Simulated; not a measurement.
# Al2RuCN2: what a guessed cell relaxes into, part 2 of 3

Aim: relax a trial structure of Al2RuCN2 and see where it ends.

DFT PBE, scalar-relativistic, plane waves, PAW.

### 4 Full relaxation

The end of the coarse run is made exact in the group found at a tolerance of 0.06 Å and reduced to its primitive cell. The moments had died out, so spin is switched off.

Contents of input.yaml:

```yaml
crystal:
  lattice:
    - [4.0939629353, 0.0, 0.0]
    - [0.0, 4.0939629353, 0.0]
    - [0.0, 0.0, 3.978998157]
  atoms:
    - { symbol: Al, position: [0.0, 0.5, 0.0] }
    - { symbol: Al, position: [0.5, 0.0, 0.0] }
    - { symbol: Ru, position: [0.0, 0.0, 0.5] }
    - { symbol: C, position: [0.0, 0.0, 0.0] }
    - { symbol: "N", position: [0.5, 0.5, 0.1741373095] }
    - { symbol: "N", position: [0.5, 0.5, 0.8258626905] }
basis:
  ecutwfc: 420
kpoints:
  mp_grid: { grid: [10, 10, 10] }
hamiltonian:
  xc: pbe
scf:
  occupations: { method: gaussian, width: 0.1 }
output:
  forces: true
  stress: true
  eigenvalues: true
  write_density: true
  write_potential: true
  elf: true
  volumetric_format: npy
relax:
  adjacent_minimum: "off"
  f_tol: 0.01
  max_steps: 80
  cell: { stress_tol: 0.05 }
```

On the command line:

```sh
dft run input.yaml --threads 1 --pin off --max-ram 2560MiB --backend cpu --events-out ev --progress --plain --runs-dir out
```

The log of the run:

```text
Warning: RAYON_NUM_THREADS=1 ignored (pool sized by the plan → 1); use --threads N
[... 11 set-up lines as earlier in the session ...]
Crystal: 6 atoms, lattice volume = 66.690 Å³
Basis set: ecut = 420 eV, 1333 PW (Γ), exchange–correlation on 60×60×54 points (8 copies of the dense FFT grid, shifted against one another)
Bands: 24, of which v1, the nominal top of the filled ones, is band 18 counted from 1 (17 counted from 0)
[... 2 set-up lines as earlier in the session ...]
k-points: 126 of 1000
[... 9 set-up lines as earlier in the session ...]
Initial density: superposition of atomic densities (neutral atoms: chi_scale 0, normalization atom), corrected by the library's trained network
[... 2 set-up lines as earlier in the session ...]
SCF iter   1: F=—  HF=-7968.968392 eV  |F-HF|=—  |Δ(HF+E_count)|=         —  Δρ=1.72e-2  dr2=3.64e-1  ethr=1.77e-3  ⟨swp⟩=6.1  Hψ=14573  notcnv=0
preconditioner: auto → Kerker (q_TF=auto, 2.462 Å⁻¹)  [metal: Δε(μ)=0.010 eV  Ē_g=9.632 eV  σ=0.100 eV  W_gap=0.05  n_scr=18 (ndim 8)  ℏωp=24.1 eV  f_vac=0.000  D(μ)=3.91/eV (n_scr^D=32)]
SCF iter   2: F=—  HF=-7968.941280 eV  |F-HF|=—  |Δ(HF+E_count)|=   2.71e-2  Δρ=7.80e-3  dr2=8.75e-2  ethr=1.01e-3  ⟨swp⟩=1.0  Hψ=4032  notcnv=0
SCF iter   3: F=—  HF=-7968.931335 eV  |F-HF|=—  |Δ(HF+E_count)|=   9.95e-3  Δρ=1.57e-3  dr2=2.70e-3  ethr=2.43e-4  ⟨swp⟩=1.0  Hψ=2925  notcnv=0
SCF iter   4: F=—  HF=-7968.930796 eV  |F-HF|=—  |Δ(HF+E_count)|=   5.38e-4  Δρ=3.26e-4  dr2=6.70e-5  ethr=7.51e-6  ⟨swp⟩=2.7  Hψ=4721  notcnv=0
SCF iter   5: F=—  HF=-7968.931193 eV  |F-HF|=—  |Δ(HF+E_count)|=   3.97e-4  Δρ=8.53e-5  dr2=5.52e-6  ethr=1.86e-7  ⟨swp⟩=2.6  Hψ=4364  notcnv=0
SCF iter   6: F=—  HF=-7968.931194 eV  |F-HF|=—  |Δ(HF+E_count)|=   6.34e-8  Δρ=2.07e-5  dr2=3.80e-7  ethr=1.53e-8  ⟨swp⟩=2.6  Hψ=4488  notcnv=0
SCF iter   7: F=-7968.931194 eV  HF=-7968.931194 eV  |F-HF|=2.39e-9  |Δ(HF+E_count)|=   2.20e-8  Δρ=3.98e-6  dr2=1.71e-8  ethr=2.78e-10  ⟨swp⟩=11.6  Hψ=20908  notcnv=0
SCF 1 converged in 7 iterations: F = -7968.931194 eV  dr2 = 1.71e-8
relax step   1: F+E_penalty+E_count = -7968.93119355 eV  Δ(F+E_penalty+E_count) = +0.000e0 eV  max|allowed force component| = 1.286e-1 eV/Å  Δτ_max = 0.0000 Å  P = +0.068 GPa  Ω = 66.690 Å³  (7 SCF iters, dr2 threshold 1.00e-7 eV, accepted)
Crystal: 6 atoms, lattice volume = 66.641 Å³
Initial density: handed on by an earlier stage of this run
Initial wavefunctions: those handed on with the density
iter 1 solved again at ethr=1.70e-7 eV; its pass at ethr=3.10e-3 eV (dr2=6.11e-5 eV) is discarded
SCF iter   1: F=—  HF=-7968.931225 eV  |F-HF|=—  |Δ(HF+E_count)|=         —  Δρ=3.47e-4  dr2=6.22e-5  ethr=1.70e-7  ⟨swp⟩=2.1  Hψ=16234  notcnv=0
preconditioner: auto → Kerker (q_TF=auto, 2.462 Å⁻¹)  [metal: Δε(μ)=0.006 eV  Ē_g=9.667 eV  σ=0.100 eV  W_gap=0.03  n_scr=18 (ndim 8)  ℏωp=24.1 eV  f_vac=0.000  D(μ)=3.72/eV (n_scr^D=32)]
SCF iter   2: F=—  HF=-7968.931617 eV  |F-HF|=—  |Δ(HF+E_count)|=   3.92e-4  Δρ=1.58e-4  dr2=1.27e-5  ethr=1.70e-7  ⟨swp⟩=2.4  Hψ=3945  notcnv=0
iter 3 did not close the SCF: its close was put off for the readings that it lacked (scf_convergence_deferred on its scf_iter line)
SCF iter   3: F=-7968.931615 eV  HF=-7968.931615 eV  |F-HF|=4.18e-8  |Δ(HF+E_count)|=   2.42e-6  Δρ=1.97e-5  dr2=1.55e-7  ethr=3.53e-8  ⟨swp⟩=2.0  Hψ=4213  notcnv=0
iter 4 did not close the SCF: its close was put off for the readings that it lacked (scf_convergence_deferred on its scf_iter line)
SCF iter   4: F=-7968.931615 eV  HF=-7968.931615 eV  |F-HF|=4.50e-9  |Δ(HF+E_count)|=   2.04e-8  Δρ=4.16e-6  dr2=1.21e-8  ethr=4.32e-10  ⟨swp⟩=2.1  Hψ=4689  notcnv=0
iter 5 did not close the SCF: its close was put off for the readings that it lacked (scf_convergence_deferred on its scf_iter line)
SCF iter   5: F=-7968.931615 eV  HF=-7968.931615 eV  |F-HF|=5.82e-11  |Δ(HF+E_count)|=  1.30e-10  Δρ=1.10e-6  dr2=8.17e-10  ethr=3.37e-11  ⟨swp⟩=2.3  Hψ=4310  notcnv=0
SCF iter   6: F=-7968.931615 eV  HF=-7968.931615 eV  |F-HF|=1.09e-11  |Δ(HF+E_count)|=  1.62e-10  Δρ=2.66e-7  dr2=6.65e-11  ethr=2.27e-12  ⟨swp⟩=5.2  Hψ=15976  notcnv=0
SCF 2 converged in 6 iterations: F = -7968.931615 eV  dr2 = 6.65e-11
relax step   2: F+E_penalty+E_count = -7968.93161455 eV  Δ(F+E_penalty+E_count) = -4.210e-4 eV  max|allowed force component| = 7.465e-2 eV/Å  Δτ_max = 0.0016 Å  P = +0.132 GPa  Ω = 66.641 Å³  energy of the carried Pulay correction = +1.128e-4 eV  (6 SCF iters, dr2 threshold 6.00e-7 eV, accepted)
Crystal: 6 atoms, lattice volume = 66.653 Å³
iter 1 solved again at ethr=8.21e-8 eV; its pass at ethr=3.10e-3 eV (dr2=2.95e-5 eV) is discarded
SCF iter   1: F=—  HF=-7968.931310 eV  |F-HF|=—  |Δ(HF+E_count)|=         —  Δρ=2.51e-4  dr2=2.96e-5  ethr=8.21e-8  ⟨swp⟩=2.3  Hψ=15574  notcnv=0
preconditioner: auto → Kerker (q_TF=auto, 2.462 Å⁻¹)  [metal: Δε(μ)=0.008 eV  Ē_g=9.661 eV  σ=0.100 eV  W_gap=0.05  n_scr=18 (ndim 8)  ℏωp=24.1 eV  f_vac=0.000  D(μ)=3.72/eV (n_scr^D=32)]
SCF iter   2: F=—  HF=-7968.931704 eV  |F-HF|=—  |Δ(HF+E_count)|=   3.94e-4  Δρ=1.30e-4  dr2=8.90e-6  ethr=8.21e-8  ⟨swp⟩=2.3  Hψ=4253  notcnv=0
SCF iter   3: F=—  HF=-7968.931702 eV  |F-HF|=—  |Δ(HF+E_count)|=   2.55e-6  Δρ=1.72e-5  dr2=4.25e-7  ethr=2.47e-8  ⟨swp⟩=2.0  Hψ=4499  notcnv=0
iter 4 did not close the SCF: its close was put off for the readings that it lacked (scf_convergence_deferred on its scf_iter line)
SCF iter   4: F=-7968.931702 eV  HF=-7968.931702 eV  |F-HF|=1.25e-8  |Δ(HF+E_count)|=   7.38e-8  Δρ=5.69e-6  dr2=2.58e-8  ethr=1.18e-9  ⟨swp⟩=1.8  Hψ=4304  notcnv=0
iter 5 did not close the SCF: its close was put off for the readings that it lacked (scf_convergence_deferred on its scf_iter line)
SCF iter   5: F=-7968.931702 eV  HF=-7968.931702 eV  |F-HF|=1.16e-9  |Δ(HF+E_count)|=   6.32e-9  Δρ=1.34e-6  dr2=1.99e-9  ethr=7.17e-11  ⟨swp⟩=2.4  Hψ=4917  notcnv=0
SCF iter   6: F=-7968.931702 eV  HF=-7968.931702 eV  |F-HF|=6.73e-11  |Δ(HF+E_count)|=  2.59e-10  Δρ=4.14e-7  dr2=1.89e-10  ethr=5.53e-12  ⟨swp⟩=5.9  Hψ=15928  notcnv=0
SCF 3 converged in 6 iterations: F = -7968.931702 eV  dr2 = 1.89e-10
relax step   3: F+E_penalty+E_count = -7968.93170164 eV  Δ(F+E_penalty+E_count) = -8.709e-5 eV  max|allowed force component| = 1.423e-2 eV/Å  Δτ_max = 0.0013 Å  P = +0.014 GPa  Ω = 66.653 Å³  energy of the carried Pulay correction = +8.678e-5 eV  (6 SCF iters, dr2 threshold 3.48e-7 eV, accepted)
iter 1 solved again at ethr=4.07e-8 eV; its pass at ethr=3.10e-3 eV (dr2=1.47e-5 eV) is discarded
SCF iter   1: F=—  HF=-7968.931311 eV  |F-HF|=—  |Δ(HF+E_count)|=         —  Δρ=1.10e-4  dr2=1.33e-5  ethr=4.07e-8  ⟨swp⟩=2.4  Hψ=15780  notcnv=0
preconditioner: auto → Kerker (q_TF=auto, 2.462 Å⁻¹)  [metal: Δε(μ)=0.009 eV  Ē_g=9.660 eV  σ=0.100 eV  W_gap=0.05  n_scr=18 (ndim 8)  ℏωp=24.1 eV  f_vac=0.000  D(μ)=3.72/eV (n_scr^D=32)]
SCF iter   2: F=—  HF=-7968.931710 eV  |F-HF|=—  |Δ(HF+E_count)|=   3.99e-4  Δρ=5.42e-5  dr2=3.94e-6  ethr=3.71e-8  ⟨swp⟩=2.0  Hψ=3868  notcnv=0
SCF iter   3: F=—  HF=-7968.931709 eV  |F-HF|=—  |Δ(HF+E_count)|=   6.63e-7  Δρ=1.01e-5  dr2=1.30e-7  ethr=1.09e-8  ⟨swp⟩=1.0  Hψ=3024  notcnv=0
iter 4 did not close the SCF: its close was put off for the readings that it lacked (scf_convergence_deferred on its scf_iter line)
SCF iter   4: F=-7968.931709 eV  HF=-7968.931709 eV  |F-HF|=9.04e-9  |Δ(HF+E_count)|=   3.73e-8  Δρ=3.50e-6  dr2=1.49e-8  ethr=3.62e-10  ⟨swp⟩=2.2  Hψ=4207  notcnv=0
iter 5 did not close the SCF: its close was put off for the readings that it lacked (scf_convergence_deferred on its scf_iter line)
SCF iter   5: F=-7968.931709 eV  HF=-7968.931709 eV  |F-HF|=2.16e-10  |Δ(HF+E_count)|=   4.44e-9  Δρ=9.87e-7  dr2=8.23e-10  ethr=4.14e-11  ⟨swp⟩=2.1  Hψ=4718  notcnv=0
SCF iter   6: F=-7968.931709 eV  HF=-7968.931709 eV  |F-HF|=7.64e-11  |Δ(HF+E_count)|=  4.37e-11  Δρ=3.29e-7  dr2=1.43e-10  ethr=2.29e-12  ⟨swp⟩=5.0  Hψ=15732  notcnv=0
SCF 4 converged in 6 iterations: F = -7968.931709 eV  dr2 = 1.43e-10
relax step   4: F+E_penalty+E_count = -7968.93170924 eV  Δ(F+E_penalty+E_count) = -7.609e-6 eV  max|allowed force component| = 1.825e-3 eV/Å  Δτ_max = 0.0002 Å  P = -0.014 GPa  Ω = 66.653 Å³  energy of the carried Pulay correction = +8.550e-5 eV  (6 SCF iters, dr2 threshold 2.31e-8 eV, accepted)
Initial wavefunctions: pseudopotential atomic-orbital guess (no wavefunctions were taken with the density)
iter 1 solved again at ethr=5.43e-7 eV; its pass at ethr=3.10e-3 eV (dr2=1.95e-4 eV) is discarded
SCF iter   1: F=—  HF=-7968.931229 eV  |F-HF|=—  |Δ(HF+E_count)|=         —  Δρ=1.06e-5  dr2=2.96e-8  ethr=5.43e-7  ⟨swp⟩=3.0  Hψ=21855  notcnv=0
eigensolver tolerance schedule: the retry pair's looser diagonalisation over-reported the residual by 6607.17 of it (diagonalisation noise at an unbounded share of the residual, at the tolerance the schedule requests for it); recorded, not acted on — ethr = c·dr2/N_el stays at c = 1.0e-1
preconditioner: auto → Kerker (q_TF=auto, 2.462 Å⁻¹)  [metal: Δε(μ)=0.008 eV  Ē_g=9.660 eV  σ=0.100 eV  W_gap=0.05  n_scr=18 (ndim 8)  ℏωp=24.1 eV  f_vac=0.000  D(μ)=3.72/eV (n_scr^D=32)]
SCF iter   2: F=—  HF=-7968.931629 eV  |F-HF|=—  |Δ(HF+E_count)|=   4.00e-4  Δρ=4.20e-6  dr2=4.88e-9  ethr=8.22e-11  ⟨swp⟩=3.5  Hψ=7500  notcnv=0
SCF iter   3: F=—  HF=-7968.931629 eV  |F-HF|=—  |Δ(HF+E_count)|=   3.31e-9  Δρ=2.90e-6  dr2=2.27e-9  ethr=1.35e-11  ⟨swp⟩=1.1  Hψ=3046  notcnv=0
iter 4 did not close the SCF: its close was put off for the readings that it lacked (scf_convergence_deferred on its scf_iter line)
SCF iter   4: F=-7968.931629 eV  HF=-7968.931629 eV  |F-HF|=6.37e-11  |Δ(HF+E_count)|=   3.27e-9  Δρ=4.12e-7  dr2=5.98e-11  ethr=6.29e-12  ⟨swp⟩=2.0  Hψ=4260  notcnv=0
iter 5 did not close the SCF: its close was put off for the readings that it lacked (scf_convergence_deferred on its scf_iter line)
SCF iter   5: F=-7968.931629 eV  HF=-7968.931629 eV  |F-HF|=1.82e-12  |Δ(HF+E_count)|=  7.28e-11  Δρ=1.15e-7  dr2=8.82e-12  ethr=1.00e-12  ⟨swp⟩=1.3  Hψ=3058  notcnv=0
iter 6 did not close the SCF: its close was put off for the readings that it lacked (scf_convergence_deferred on its scf_iter line)
SCF iter   6: F=-7968.931629 eV  HF=-7968.931629 eV  |F-HF|=9.09e-13  |Δ(HF+E_count)|=  9.09e-13  Δρ=6.85e-8  dr2=2.15e-12  ethr=1.00e-12  ⟨swp⟩=1.0  Hψ=3024  notcnv=0
iter 7 did not close the SCF: its close was put off for the readings that it lacked (scf_convergence_deferred on its scf_iter line)
SCF iter   7: F=-7968.931629 eV  HF=-7968.931629 eV  |F-HF|=0.00e0  |Δ(HF+E_count)|=  9.09e-13  Δρ=2.86e-8  dr2=3.59e-13  ethr=1.00e-12  ⟨swp⟩=1.0  Hψ=3024  notcnv=0
SCF iter   8: F=-7968.931629 eV  HF=-7968.931629 eV  |F-HF|=1.82e-12  |Δ(HF+E_count)|=    0.00e0  Δρ=4.71e-9  dr2=5.10e-15  ethr=1.00e-12  ⟨swp⟩=3.8  Hψ=10864  notcnv=0
SCF 5 converged in 8 iterations: F = -7968.931629 eV  dr2 = 5.10e-15
relax step   5: F+E_penalty+E_count = -7968.93162891 eV  Δ(F+E_penalty+E_count) = +8.033e-5 eV  max|allowed force component| = 1.764e-3 eV/Å  Δτ_max = 0.0000 Å  P = -0.016 GPa  Ω = 66.653 Å³  stress off target by 3.02e-2 GPa  SCF on the basis re-selected at this cell (its energy is not comparable with the rows above)  (8 SCF iters)
basis re-selected at this cell: Δ(F+E_penalty+E_count) = +8.033e-5 eV, ΔP = -0.002 GPa vs the last step (what re-selecting the basis moved, of the pressure what is left beyond the Pulay correction that the steps carried, after the strain that the cell walked since its last selection, with what the two solves' SCF thresholds leave and, on support functions, any second-order correction that the steps lacked; it is no measure of the basis error at this ecutwfc). This SCF's stress stands 3.02e-2 GPa from its target on what of the cell is left free (relax.cell.stress_tol is 5.00e-2 GPa) and its largest allowed force component is 1.76e-3 eV/Å (relax.f_tol is 1.00e-2 eV/Å): within both
SCF converged after 8 iterations
Free energy (F): -7968.931629 eV
Harris-Foulkes:  -7968.931629 eV  (|F-HF|=1.82e-12)
Internal energy: -7968.913008 eV  (E = F + TS)
E sigma→0 (E₀):  -7968.922318 eV
Entropy (-TS):   -0.018621 eV (-3.103 meV/atom)
Fermi energy:    11.587956 eV
--- Per-component energies (eV) ---
  E_band       = -162.841567
  E_kinetic    = 915.804653
  E_local      = -2612.593326  (includes V_loc(G=0)·N_el)
  E_nonlocal   = 483.268519
  E_hartree    = 917.093817
  E_xc         = -438.725115
  E_vxc        = -510.181361  (∫ρ·V_xc dr)
  E_paw        = -4748.386474  (= ΣΔE_a)
  E_vpaw       = -273.327700  (= ΣTr[D̂ρ^β])
  E_aug_tail   = 0.000015  (compensation charges beyond the density's cutoff)
  E_ewald      = -2485.375097
  E_smearing   = -0.018621  (= −TS)
  E_closure    = 0.000000  (closes the sum)
  Σ components = -7968.931629   (vs F -7968.931629, Δ=0.00e0)
--- Forces (eV/Å), atoms counted from 1 ---
  atom   1  Al     0.00000000     0.00000000     0.00000000
  atom   2  Al     0.00000000    -0.00000000    -0.00000000
  atom   3  Ru    -0.00000000     0.00000000     0.00000000
  atom   4  C      0.00000000     0.00000000     0.00000000
  atom   5  N      0.00000000     0.00000000     0.00176354
  atom   6  N     -0.00000000     0.00000000    -0.00176354
  max |Σ_I F_I| component: 2.17e-19 eV/Å
--- Stress (GPa, compression-positive) ---
       -0.030215       0.000000       0.000000
        0.000000      -0.030215      -0.000000
        0.000000      -0.000000       0.012575
  P = ⅓ Tr σ = -0.0160 GPa (-0.160 kbar)
--- Band table (eV; the first three rows and the last of 126) ---
  k-point 0: bands = ["-60.7995", "-31.4532", "-30.5630", "-30.5630", "-9.5306", "-1.8318", "1.1264", "3.2591", "3.2591", "4.7512", "8.1159", "8.1159", "8.1984", "9.0102", "9.0102", "9.2477", "9.5336", "10.5689", "11.5529", "11.5529", "13.8636", "15.7171", "16.9424", "17.3949"]
  k-point 1: bands = ["-60.7995", "-31.4538", "-30.5629", "-30.5629", "-9.5190", "-1.7444", "0.9391", "3.2537", "3.2537", "5.0282", "7.8091", "7.8091", "8.2627", "8.6148", "9.3954", "9.3954", "9.7250", "10.5896", "11.5352", "11.5352", "13.6546", "15.7558", "16.8995", "17.4209"]
  k-point 2: bands = ["-60.7995", "-31.4555", "-30.5626", "-30.5626", "-9.4886", "-1.4970", "0.5300", "3.2374", "3.2374", "5.6764", "7.4039", "7.4039", "7.5298", "8.4477", "9.8364", "9.9036", "9.9036", "10.6451", "11.6274", "11.6274", "13.1287", "15.1350", "17.4757", "17.5144"]
  k-point 125: bands = ["-60.7993", "-31.4587", "-30.5655", "-30.5655", "-9.1911", "-0.2707", "0.0593", "1.7614", "1.7614", "5.0233", "7.3630", "7.3630", "7.8102", "8.1950", "8.1950", "10.7371", "10.8337", "11.6784", "12.7870", "12.7870", "15.7090", "15.7090", "16.2109", "18.7032"]
--- Relaxed structure (4 steps of the walk, 4 accepted, 1 SCFs on fresh bases) ---
  F+E_penalty+E_count = -7968.93162891 eV   max|allowed force component| = 1.764e-3 eV/Å   (the final SCF, on the basis selected at the relaxed cell)
  cell:  # Å, volume = 66.6532 Å³
    - [4.094831417894078, 0.0, 0.0]
    - [0.0, 4.094831417894078, 0.0]
    - [0.0, 0.0, 3.9751104934669343]
  atoms:
    - { symbol: Al, position: [-6.233086034822775e-38, 0.49999999999999994, -9.082706498017482e-21] }
    - { symbol: Al, position: [0.49999999999999994, -1.8184819141901382e-38, -9.082706498017482e-21] }
    - { symbol: Ru, position: [-6.807343481409134e-38, -2.966996807362856e-38, 0.5000000000000001] }
    - { symbol: C, position: [-3.544843362990381e-37, 4.4983499982598146e-38, -9.082706498017482e-21] }
    - { symbol: N, position: [0.49999999999999994, 0.49999999999999994, 0.17492629088878053] }
    - { symbol: N, position: [0.49999999999999994, 0.49999999999999994, 0.8250737091112197] }
```

Run time: 2.1 min. Hardware: 1 thread of Intel Xeon at 2.50GHz (Skylake/Cascade Lake), shared host; peak memory 0.5 GiB.

The steps of the relaxation:

| step | energy from step 1 (eV/cell) | largest force component (eV/Å) | pressure (GPa) | volume (Å³) |
| --- | --- | --- | --- | --- |
| 1 | 0.0000 | 0.1286 | 0.07 | 66.69 |
| 2 | -0.0004 | 0.0747 | 0.13 | 66.64 |
| 3 | -0.0005 | 0.0142 | 0.01 | 66.65 |
| 4 | -0.0005 | 0.0018 | -0.01 | 66.65 |
| 5 | -0.0004 | 0.0018 | -0.02 | 66.65 |

Step 1 is the start. Step 5 repeats the geometry before it on a plane-wave basis chosen anew for that cell, so its energy need not be comparable with the rows above.

|  | before | after | change |
| --- | --- | --- | --- |
| a (Å) | 4.094 | 4.095 | 0.0 % |
| b (Å) | 4.094 | 4.095 | 0.0 % |
| c (Å) | 3.979 | 3.975 | -0.1 % |
| volume (Å³/atom) | 11.12 | 11.11 | -0.1 % |
| shortest distance (Å) | 1.386 | 1.391 | +0.4 % |
| space group (0.01 Å) | P4/mmm | P4/mmm | same |

Forces and stress were held to the start's 16 operations: a distortion of lower symmetry was not tested.

Density in a lattice plane of the grid's cell (edges 4.09 and 3.98 Å, at 0.000 of the third edge), which holds Al and Ru and C.

Values in e/Å³, 12 rows by 12 columns:
```
 1.81  1.48  0.85  0.46  0.24  0.09  0.06  0.09  0.24  0.46  0.85  1.48
 1.23  0.97  0.58  0.35  0.24  0.15  0.11  0.15  0.24  0.35  0.58  0.97
 0.98  0.76  0.46  0.28  0.20  0.16  0.14  0.16  0.20  0.28  0.46  0.76
 3.80  2.56  0.93  0.34  0.18  0.13  0.11  0.13  0.18  0.34  0.93  2.56
 8.42  6.51  2.47  0.52  0.18  0.11  0.09  0.11  0.18  0.52  2.47  6.51
10.10  8.77  3.66  0.66  0.19  0.10  0.08  0.10  0.19  0.66  3.66  8.77
 8.42  6.51  2.47  0.52  0.18  0.11  0.09  0.11  0.18  0.52  2.47  6.51
 3.80  2.56  0.93  0.34  0.18  0.13  0.11  0.13  0.18  0.34  0.93  2.56
 0.98  0.76  0.46  0.28  0.20  0.16  0.14  0.16  0.20  0.28  0.46  0.76
 1.23  0.97  0.58  0.35  0.24  0.15  0.11  0.15  0.24  0.35  0.58  0.97
 1.81  1.48  0.85  0.46  0.24  0.09  0.06  0.09  0.24  0.46  0.85  1.48
 1.73  1.65  1.02  0.51  0.23  0.08  0.05  0.08  0.23  0.51  1.02  1.65
```
Columns run along the first of these edges and rows up along the second, over one cell in 12 and 12 even steps from the bottom left corner. Atoms in the plane (fractional): Al at (0.50, 1.00), Ru at (1.00, 0.50), C at (1.00, 1.00).

ELF in the same plane.

Ten even steps from ' ' (0.00) to '@' (0.81):
```
..::**%%@@@@@@%%==..          ..==%%@@@@@@%%**::
**##%%@@@@@@@@%%++::          ::++%%@@@@@@@@%%##
@@@@@@@@%%%%%%##**==..      ..==**##%%%%%%@@@@@@
####**************++--::::::--++**************##
------------==++++++====--====++++++==----------
++====--::::--====++==========++====--::::--====
%%##**++==--::----====------====----::--==++**##
%%%%%%##**==------------::------------==**##%%%%
==++##%%##++==------::::::::::------==++##%%##++
..--**%%##**==----::::::::::::::----==**##%%**--
==++##%%##++==------::::::::::------==++##%%##++
%%%%%%##**==------------::------------==**##%%%%
%%##**++==--::----====------====----::--==++**##
++====--::::--====++==========++====--::::--====
------------==++++++====--====++++++==----------
####**************++--::::::--++**************##
@@@@@@@@%%%%%%##**==..      ..==**##%%%%%%@@@@@@
**##%%@@@@@@@@%%++::          ::++%%@@@@@@@@%%##
..::**%%@@@@@@%%==..          ..==%%@@@@@@%%**::
    ==##@@@@@@%%==              ==%%@@@@@@##==  
```
Columns run along the first of these edges and rows up along the second, over one cell in 24 and 20 even steps from the bottom left corner. Atoms in the plane (fractional): Al at (0.50, 1.00), Ru at (1.00, 0.50), C at (1.00, 1.00).

Both are smooth fields of the valence electrons: close to the nuclei they are not physical.

Maxima of ELF outside the ion cores: 0.87 beside N, off the lines to its neighbours, 0.6 Å from N; 0.82 on the C–Al line, 0.8 Å from C; 0.80 on the N–N line, 0.7 Å from N.

### 5 The same system, input altered

Contents of input.yaml:

```yaml
crystal:
  lattice:
    - [4.0948314179, 0.0, 0.0]
    - [0.0, 4.0948314179, 0.0]
    - [0.0, 0.0, 3.9751104935]
  atoms:
    - { symbol: Al, position: [0.0, 0.5, 0.0] }
    - { symbol: Al, position: [0.5, 0.0, 0.0] }
    - { symbol: Ru, position: [0.0, 0.0, 0.5] }
    - { symbol: C, position: [0.0, 0.0, 0.0] }
    - { symbol: "N", position: [0.5, 0.5, 0.1749262909] }
    - { symbol: "N", position: [0.5, 0.5, 0.8250737091] }
basis:
  ecutwfc: 420
kpoints:
  mp_grid: { grid: [10, 10, 10] }
hamiltonian:
  xc: pbe
  pseudopotentials: { kind: nc, accuracy: standard }
scf:
  occupations: { method: gaussian, width: 0.1 }
output:
  forces: true
  eigenvalues: true
  stress: true
magnetization:
  noncollinear: true
  spin_orbit: true
```

On the command line:

```sh
dft run input.yaml --threads 1 --pin off --max-ram 2560MiB --backend cpu --events-out ev --progress --plain --runs-dir out
```

The log of the run:

```text
Error: inconsistent input (magnetization.spin_orbit, hamiltonian.pseudopotentials.kind): true requires a fully-relativistic hamiltonian.pseudopotentials.kind (nc_fr or paw_fr), or kind: all_electron without datasets and paw, which then solves Dirac's equation on LAPW. paw_fr resolves this project's PAW files (source: dft) by j as it reads them
```

It took 0.05 s on 1 thread of Intel Xeon at 2.50GHz (Skylake/Cascade Lake), shared host; peak memory 0.039 GiB.

[end of part 2 of 3]
